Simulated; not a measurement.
# LaCr2Si2C (P4/mmm): melt, quench and glass, part 4 of 4

Aim: pack the atoms of LaCr2Si2C (P4/mmm) at random at 1.08 times the crystal's volume, melt them at 2400 K, quench, and relax to a glass.

DFT PBEsol, scalar-relativistic, plane waves, PAW. The steps go on from the part before.

## (15) The glass on a finer mesh

Contents of input.yaml:

```yaml
crystal:
  lattice:
    - [6.5036761131, 0.0, 0.0]
    - [0.0, 6.5036761131, 0.0]
    - [0.0, 0.0, 6.5036761131]
  atoms:
    - { symbol: C, position: [0.7468080999, 0.8025410161, 0.2708447494] }
    - { symbol: C, position: [0.1812641527, 0.2783687158, 0.0676226322] }
    - { symbol: C, position: [0.9416267876, 0.9652773024, 0.8094346246] }
    - { symbol: Cr, position: [0.4962398721, 0.6730215647, 0.3198392542] }
    - { symbol: Cr, position: [0.3156613568, 0.6412043787, 0.9882016731] }
    - { symbol: Cr, position: [0.0434480119, 0.8094231195, 0.293148535] }
    - { symbol: Cr, position: [0.137473715, 0.9704030742, 0.0150350999] }
    - { symbol: Cr, position: [0.7925523925, 0.7626789047, 0.9787631696] }
    - { symbol: Cr, position: [0.8099523405, 0.8952239191, 0.5656693187] }
    - { symbol: La, position: [0.5116994987, 0.1323902476, 0.3562399341] }
    - { symbol: La, position: [0.5321622492, 0.1530699001, 0.9087639577] }
    - { symbol: La, position: [0.9620672784, 0.3527792375, 0.7481559838] }
    - { symbol: Si, position: [0.7987492311, 0.4911774911, 0.2055105076] }
    - { symbol: Si, position: [0.9782652152, 0.1725314306, 0.2945418152] }
    - { symbol: Si, position: [0.3606174659, 0.4699413691, 0.6177713533] }
    - { symbol: Si, position: [0.1789879098, 0.4774801854, 0.2893670937] }
    - { symbol: Si, position: [0.1713315708, 0.855543452, 0.6443999722] }
    - { symbol: Si, position: [0.5457821129, 0.7423571004, 0.7157090557] }
basis:
  ecutwfc: 420
kpoints:
  mp_grid: { grid: [2, 2, 2] }
hamiltonian:
  xc: pbesol
scf:
  occupations: { method: gaussian, width: 0.05 }
  n_extra_bands: 126
output:
  forces: true
  stress: true
  eigenvalues: true
  populations: true
  dos: { projected: true, de: 0.05 }
  bader: true
```

The run is started by

```console
> dft run input.yaml --threads 8 --pin off --max-ram 14336MiB --backend cpu --events-out ev --progress --plain --runs-dir out
```

The log of the run:

```text
Warning: RAYON_NUM_THREADS=8 ignored (pool sized by the plan → 8); use --threads N
La: projections on atomic orbitals take those of the free atom [Kr 4d10] 4f0 5s2 5p6 5d1 6s2, of charge +0.00 (hamiltonian.pseudopotentials.projection_atoms); the dataset's partial waves leave at most 1.9e-5 of an orbital's norm unspanned inside its sphere
scf.n_extra_bands = 126 over 77 filled bands (N_el = 153.0): the run solves 203 bands
Engine: dft, aarch64-unknown-linux-gnu
Pseudopotentials: kind: paw
Pseudopotential: C, paw, valence charge 4, recommended cutoff 420 eV (normal), C.paw
Pseudopotential: Cr, paw, valence charge 14, recommended cutoff 420 eV (normal), Cr.paw
Pseudopotential: La, paw, valence charge 11, recommended cutoff 420 eV (normal), La.paw
Pseudopotential: Si, paw, valence charge 4, recommended cutoff 420 eV (normal), Si.paw
Functional definition: PBEsol
  exchange = pbesol_x
  correlation = pbesol_c
Crystal: 18 atoms, lattice volume = 275.091 Å³
Basis set: ecut = 420 eV, 5449 PW (Γ), exchange–correlation on 90×90×90 points (8 copies of the dense FFT grid, shifted against one another)
Bands: 203, of which v1, the nominal top of the filled ones, is band 77 counted from 1 (76 counted from 0)
Symmetry: 1 space group operations
Space group: P1 (ITA 1), of the structure as read, at distance tolerance 6.5e-5 Å
k-points: 8
Non-local potential: C, projectors of the file, l = 0: 2, l = 1: 2, l = 2: 1
Non-local potential: Cr, projectors of the file, l = 0: 3, l = 1: 2, l = 2: 3, l = 3: 1
Non-local potential: La, projectors of the file, l = 0: 3, l = 1: 2, l = 2: 2, l = 3: 3
Non-local potential: Si, projectors of the file, l = 0: 2, l = 1: 2, l = 2: 2
PAW form: soft (Blöchl's): semilocal exchange-correlation on the pseudo side does not see the compensation charge
PAW frozen core: C, regenerated for the run's functional, and the local potential with it (the file was generated under x = pbe(κ = 0.804, μ = 0.2195149727645171), c = pbe(β = 0.06672455060314922))
PAW frozen core: Cr, regenerated for the run's functional, and the local potential with it (the file was generated under x = pbe(κ = 0.804, μ = 0.2195149727645171), c = pbe(β = 0.06672455060314922))
PAW frozen core: La, regenerated for the run's functional, and the local potential with it (the file was generated under x = pbe(κ = 0.804, μ = 0.2195149727645171), c = pbe(β = 0.06672455060314922))
PAW frozen core: Si, regenerated for the run's functional, and the local potential with it (the file was generated under x = pbe(κ = 0.804, μ = 0.2195149727645171), c = pbe(β = 0.06672455060314922))
PAW one-centre angular grid: C, 110 points (default); XC on 64 Gauss nodes
PAW one-centre angular grid: Cr, 590 points (default); XC on 64 Gauss nodes
PAW one-centre angular grid: La, 590 points (default); XC on 64 Gauss nodes
PAW one-centre angular grid: Si, 110 points (default); XC on 64 Gauss nodes
Initial density: superposition of atomic densities (neutral atoms: chi_scale 0, normalization atom), corrected by the library's trained network
Initial wavefunctions: pseudopotential atomic-orbital guess
Functional: x = pbesol(κ = 0.804, μ = 0.12345679012345678), c = pbesol(β = 0.046)
SCF iter   1: F=—  HF=-43046.105999 eV  |F-HF|=—  |Δ(HF+E_count)|=         —  Δρ=1.32e-2  dr2=4.87e-1  ethr=1.77e-3  ⟨swp⟩=5.1  Hψ=6739  notcnv=0  defer=518
preconditioner: auto → Kerker (q_TF=auto, 2.474 Å⁻¹)  [metal: Δε(μ)=0.016 eV  Ē_g=15.113 eV  σ=0.050 eV  W_gap=0.18  n_scr=80 (ndim 8)  ℏωp=22.3 eV  f_vac=0.000  D(μ)=19.01/eV (n_scr^D=202)]
SCF iter   2: F=—  HF=-43046.050940 eV  |F-HF|=—  |Δ(HF+E_count)|=   5.51e-2  Δρ=6.24e-3  dr2=1.30e-1  ethr=3.18e-4  ⟨swp⟩=2.0  Hψ=1933  notcnv=0  defer=927
SCF iter   3: F=—  HF=-43046.035053 eV  |F-HF|=—  |Δ(HF+E_count)|=   1.59e-2  Δρ=1.18e-3  dr2=7.94e-3  ethr=8.50e-5  ⟨swp⟩=2.1  Hψ=868  notcnv=0  defer=937
SCF iter   4: F=—  HF=-43046.033795 eV  |F-HF|=—  |Δ(HF+E_count)|=   1.26e-3  Δρ=3.70e-4  dr2=7.60e-4  ethr=5.19e-6  ⟨swp⟩=2.0  Hψ=1271  notcnv=0  defer=937
SCF iter   5: F=—  HF=-43046.033672 eV  |F-HF|=—  |Δ(HF+E_count)|=   1.23e-4  Δρ=1.28e-4  dr2=6.53e-5  ethr=4.97e-7  ⟨swp⟩=2.0  Hψ=1019  notcnv=0  defer=937
SCF iter   6: F=—  HF=-43046.033476 eV  |F-HF|=—  |Δ(HF+E_count)|=   1.96e-4  Δρ=4.38e-5  dr2=5.79e-6  ethr=4.27e-8  ⟨swp⟩=1.8  Hψ=1097  notcnv=0  defer=937
SCF iter   7: F=—  HF=-43046.033475 eV  |F-HF|=—  |Δ(HF+E_count)|=   6.77e-7  Δρ=1.87e-5  dr2=1.00e-6  ethr=3.78e-9  ⟨swp⟩=2.0  Hψ=1288  notcnv=0  defer=937
SCF iter   8: F=-43046.033475 eV  HF=-43046.033475 eV  |F-HF|=6.29e-8  |Δ(HF+E_count)|=   1.84e-7  Δρ=5.09e-6  dr2=8.61e-8  ethr=6.54e-11  ⟨swp⟩=12.1  Hψ=10865  notcnv=0
SCF 1 converged in 8 iterations: F = -43046.033475 eV  dr2 = 8.61e-8
SCF converged after 8 iterations
Free energy (F): -43046.033475 eV
Harris-Foulkes:  -43046.033475 eV  (|F-HF|=6.29e-8)
Internal energy: -43046.006796 eV  (E = F + TS)
E sigma→0 (E₀):  -43046.020136 eV
Entropy (-TS):   -0.026679 eV (-1.482 meV/atom)
Fermi energy:    13.192459 eV
--- Per-component energies (eV) ---
  E_band       = -1184.153759
  E_kinetic    = 3174.634639
  E_local      = -14667.760579  (includes V_loc(G=0)·N_el)
  E_nonlocal   = 1017.748674
  E_hartree    = 6473.914850
  E_xc         = -1731.154291
  E_vxc        = -1983.682593  (∫ρ·V_xc dr)
  E_paw        = -26274.618616  (= ΣΔE_a)
  E_vpaw       = -1672.926111  (= ΣTr[D̂ρ^β])
  E_aug_tail   = 0.002196  (compensation charges beyond the density's cutoff)
  E_ewald      = -11040.494861
  E_core_change = 1.721191  (= ΣΔE_core)
  E_smearing   = -0.026679  (= −TS)
  E_closure    = -0.000000  (closes the sum)
  Σ components = -43046.033475   (vs F -43046.033475, Δ=0.00e0)
--- Forces (eV/Å), atoms counted from 1 ---
  atom   1  C     -0.06941317    -0.33766784     0.26889734
  atom   2  C      0.28750990    -0.38469001     0.49122538
  atom   3  C     -0.29604924     0.15579058    -0.24211076
  atom   4  Cr     0.27595770     0.15850584     0.18127244
  atom   5  Cr     0.24718425     0.33077879    -0.32283039
  atom   6  Cr     0.12396405    -0.64481518    -0.11026717
  atom   7  Cr     0.32971037     0.41185837    -0.03237854
  atom   8  Cr     0.21911371     0.40162119     0.03716618
  atom   9  Cr     0.39567707    -0.12474930    -0.75213879
  atom  10  La    -1.53346759     0.39205088     0.71023045
  atom  11  La     0.17974724     0.45452054    -0.72337184
  atom  12  La    -0.16882893     0.76172953    -0.55484912
  atom  13  Si    -0.59237361     0.00456926     0.56882640
  atom  14  Si     0.19270119    -0.27213741    -0.14497121
  atom  15  Si     0.10492100    -0.43021042     0.11573018
  atom  16  Si     0.36625870    -0.43723970     0.07762736
  atom  17  Si     0.31459507    -0.17075317     0.42814098
  atom  18  Si    -0.37714114    -0.26916168     0.00388065
  max |Σ_I F_I| component: 7.95e-5 eV/Å
--- Stress (GPa, compression-positive) ---
        2.937442       1.283242      -0.802462
        1.283240      -0.061650      -0.333127
       -0.802459      -0.333128      -1.113733
  P = ⅓ Tr σ = 0.5874 GPa (5.874 kbar)
--- Band table (eV; the first three rows and the last of 8) ---
  k-point 0: bands = ["-58.1986", "-58.0798", "-58.0705", "-58.0022", "-57.9940", "-57.8988", "-30.0515", "-29.8350", "-29.7892", "-29.7844", "-29.7072", "-29.6651", "-29.6487", "-29.6123", "-29.5787", "-29.5621", "-29.5166", "-29.4297", "-29.4240", "-29.3973", "-29.3696", "-29.3182", "-29.2666", "-29.0870", "-19.2588", "-18.9464", "-18.7160", "-4.4086", "-3.6885", "-3.2694", "-3.0148", "-2.8810", "-2.8099", "-2.6526", "-2.4167", "-1.5493", "0.1175", "1.2211", "1.7080", "2.9849", "4.7192", "5.2925", "5.5218", "6.0313", "6.9062", "7.7416", "8.1026", "8.3055", "8.4544", "8.5573", "8.8492", "9.1710", "9.2715", "9.5656", "9.6547", "9.9327", "10.2096", "10.3802", "10.6155", "10.6391", "10.8870", "11.0274", "11.1869", "11.2455", "11.4529", "11.5290", "11.6903", "11.8043", "11.8194", "12.0384", "12.2505", "12.2715", "12.4915", "12.7163", "12.7370", "12.8169", "13.1681", "13.4439", "13.6025", "13.6438", "13.7179", "13.9468", "14.0465", "14.1357", "14.3135", "14.4621", "14.6050", "14.6837", "14.7683", "14.9609", "15.0053", "15.1167", "15.1871", "15.2403", "15.3209", "15.3323", "15.3811", "15.4880", "15.5624", "15.6390", "15.6477", "15.7460", "15.8250", "15.8743", "15.8911", "15.9461", "15.9596", "16.0271", "16.0533", "16.1451", "16.1553", "16.2286", "16.2579", "16.2833", "16.3475", "16.5899", "16.6419", "16.6751", "16.8587", "16.9475", "17.0758", "17.2243", "17.4607", "17.6929", "17.8203", "17.9355", "18.1205", "18.3239", "18.3650", "18.5905", "18.7109", "19.3204", "19.4381", "19.5939", "19.7300", "19.9288", "20.0117", "20.1221", "20.5286", "20.7115", "20.9032", "21.2726", "21.3916", "21.6775", "21.8572", "22.1124", "22.2863", "22.4537", "22.7574", "23.1474", "23.3550", "23.7536", "23.7890", "23.9134", "24.2303", "24.5375", "24.6532", "24.8377", "24.9788", "25.4690", "25.6828", "25.7786", "26.0884", "26.3325", "26.3437", "26.3904", "26.7338", "26.9059", "27.4364", "27.7351", "27.8098", "28.0690", "28.2451", "28.4410", "28.7949", "29.1981", "29.2554", "29.4313", "29.6448", "29.8797", "30.0406", "30.1469", "30.4109", "30.5771", "30.8453", "30.9713", "31.2811", "31.4391", "31.6108", "31.7813", "31.9671", "32.0250", "32.1242", "32.2704", "32.4502", "32.5560", "32.7415", "32.8935", "33.1611", "33.2719", "33.4650", "33.6701", "33.7679"]
[... 3 lines left out ...]
--- Löwdin populations: 18 sites ---
  site symbol       q [e]
     0      C      4.5548
     1      C      4.6242
     2      C      4.5929
     3     Cr     13.7201
     4     Cr     13.7377
     5     Cr     13.7867
     6     Cr     13.6158
     7     Cr     13.6674
     8     Cr     13.7235
     9     La     10.9856
    10     La     10.9352
    11     La     10.7833
    12     Si      3.8484
    13     Si      3.7756
    14     Si      4.0290
    15     Si      3.7910
    16     Si      3.8444
    17     Si      4.0144
  spilling = 0.006340 (of n_electrons = 153.000000)
--- Bader charges: 18 sites ---
  site symbol  charge [e]  shift [e]
     0      C     -1.5326     0.0048
     1      C     -1.9170     0.0102
     2      C     -1.6998     0.0032
     3     Cr      0.4620     0.0028
     4     Cr      0.2938     0.0028
     5     Cr      0.3512     0.0003
     6     Cr      0.4257     0.0009
     7     Cr      0.5535     0.0018
     8     Cr      0.4170     0.0027
     9     La      1.0970     0.0002
    10     La      1.0411     0.0001
    11     La      1.3418     0.0001
    12     Si     -0.0221     0.0070
    13     Si      0.0873     0.0080
    14     Si     -0.7322     0.0023
    15     Si      0.2143     0.0053
    16     Si      0.1569     0.0053
    17     Si     -0.5379     0.0058
  estimated error of the sums over rays = 9.9e-4 e
```

Wall time 37 s (8 threads of Arm Neoverse V2, shared host); peak memory 1.9 GiB.

In short: volume 15.283 Å³/atom, pressure 0.59 GPa, a metal on this mesh.

The density of states, summed over windows 1 eV wide (Fermi level at zero):

| from | to | total | Cr 3d | La 4f | Si 3p | La 5d | C 2p |
| --- | --- | --- | --- | --- | --- | --- | --- |
| -7 | -6 | 3.12 | 0.49 | 0.02 | 0.54 | 0.20 | 0.45 |
| -6 | -5 | 3.86 | 0.68 | 0.01 | 1.16 | 0.22 | 1.10 |
| -5 | -4 | 8.71 | 2.09 | 0.04 | 2.41 | 0.64 | 2.43 |
| -4 | -3 | 11.16 | 3.69 | 0.08 | 3.25 | 0.76 | 2.33 |
| -3 | -2 | 10.43 | 4.97 | 0.10 | 2.33 | 1.14 | 1.02 |
| -2 | -1 | 14.30 | 8.90 | 0.16 | 1.98 | 1.42 | 0.62 |
| -1 | 0 | 13.60 | 8.61 | 0.32 | 1.33 | 1.74 | 0.57 |
| 0 | 1 | 15.88 | 10.35 | 0.68 | 1.15 | 1.96 | 0.55 |
| 1 | 2 | 16.84 | 7.37 | 3.56 | 1.41 | 2.35 | 0.62 |
| 2 | 3 | 34.88 | 4.42 | 23.84 | 1.51 | 2.26 | 0.79 |
| 3 | 4 | 21.16 | 2.41 | 10.80 | 1.75 | 3.06 | 0.98 |
| 4 | 5 | 13.04 | 1.74 | 1.38 | 2.31 | 3.64 | 1.09 |
| 5 | 6 | 9.21 | 0.77 | 0.39 | 1.75 | 2.92 | 0.73 |

Below -7 eV the file holds 6.9 more states, down to its end at -10 eV.

## (16) Outcome

The summary covers parts 1 to 4.

| quantity | value |
| --- | --- |
| liquid: length | 240 steps of 2 fs |
| liquid: temperature, first and last step | 2267 and 2509 K |
| liquid: temperature, second half | mean 2452 K, from 1264 to 3321 K |
| liquid: potential energy, second half | +294 meV/atom from this run's first step |
| quench: length | 240 steps of 2 fs |
| quench: temperature, first and last step | 2267 and 485 K |
| quench: temperature, second half | mean 833 K, from 392 to 1502 K |
| quench: potential energy, second half | -206 meV/atom from this run's first step |
| glass over crystal | +605 meV/atom |
| volume of glass over crystal | 1.082 |
| gap on the mesh, glass and crystal | none (metal), none (metal) |

**Reading.** Liquid: Against a set 2400 K the second half averages 2452 K with a spread of 437 K (in equilibrium 18 atoms would scatter by about 462 K, over a far longer run). Bonds change: the first event comes at 70.0 fs (Si15–Si17 forms). No element travels much more than 1 Å, so the liquid hasn't yet diffused. Quench: The set-point goes from 2400 to 300 K in 480 fs, and the last tenth of the run averages 544 K. Such a rate, of order 10^16 K/s, is far beyond any furnace or quench, and the atoms lag the set-point. The bonding pattern changes, first at 58.0 fs: C1–Si13 forms. The glass lies 605 meV/atom above the crystal at +8.2 % in volume. It was relaxed at the zone centre and read on a 2×2×2 mesh, where it is no exact minimum (largest force component 1.53 eV/Å), and it is one small sample. The runs last under a picosecond at the zone centre alone, so the structures keep a memory of the random packing. Spin–orbit coupling is left out.

No run allows spin polarisation, though the cell holds Cr.
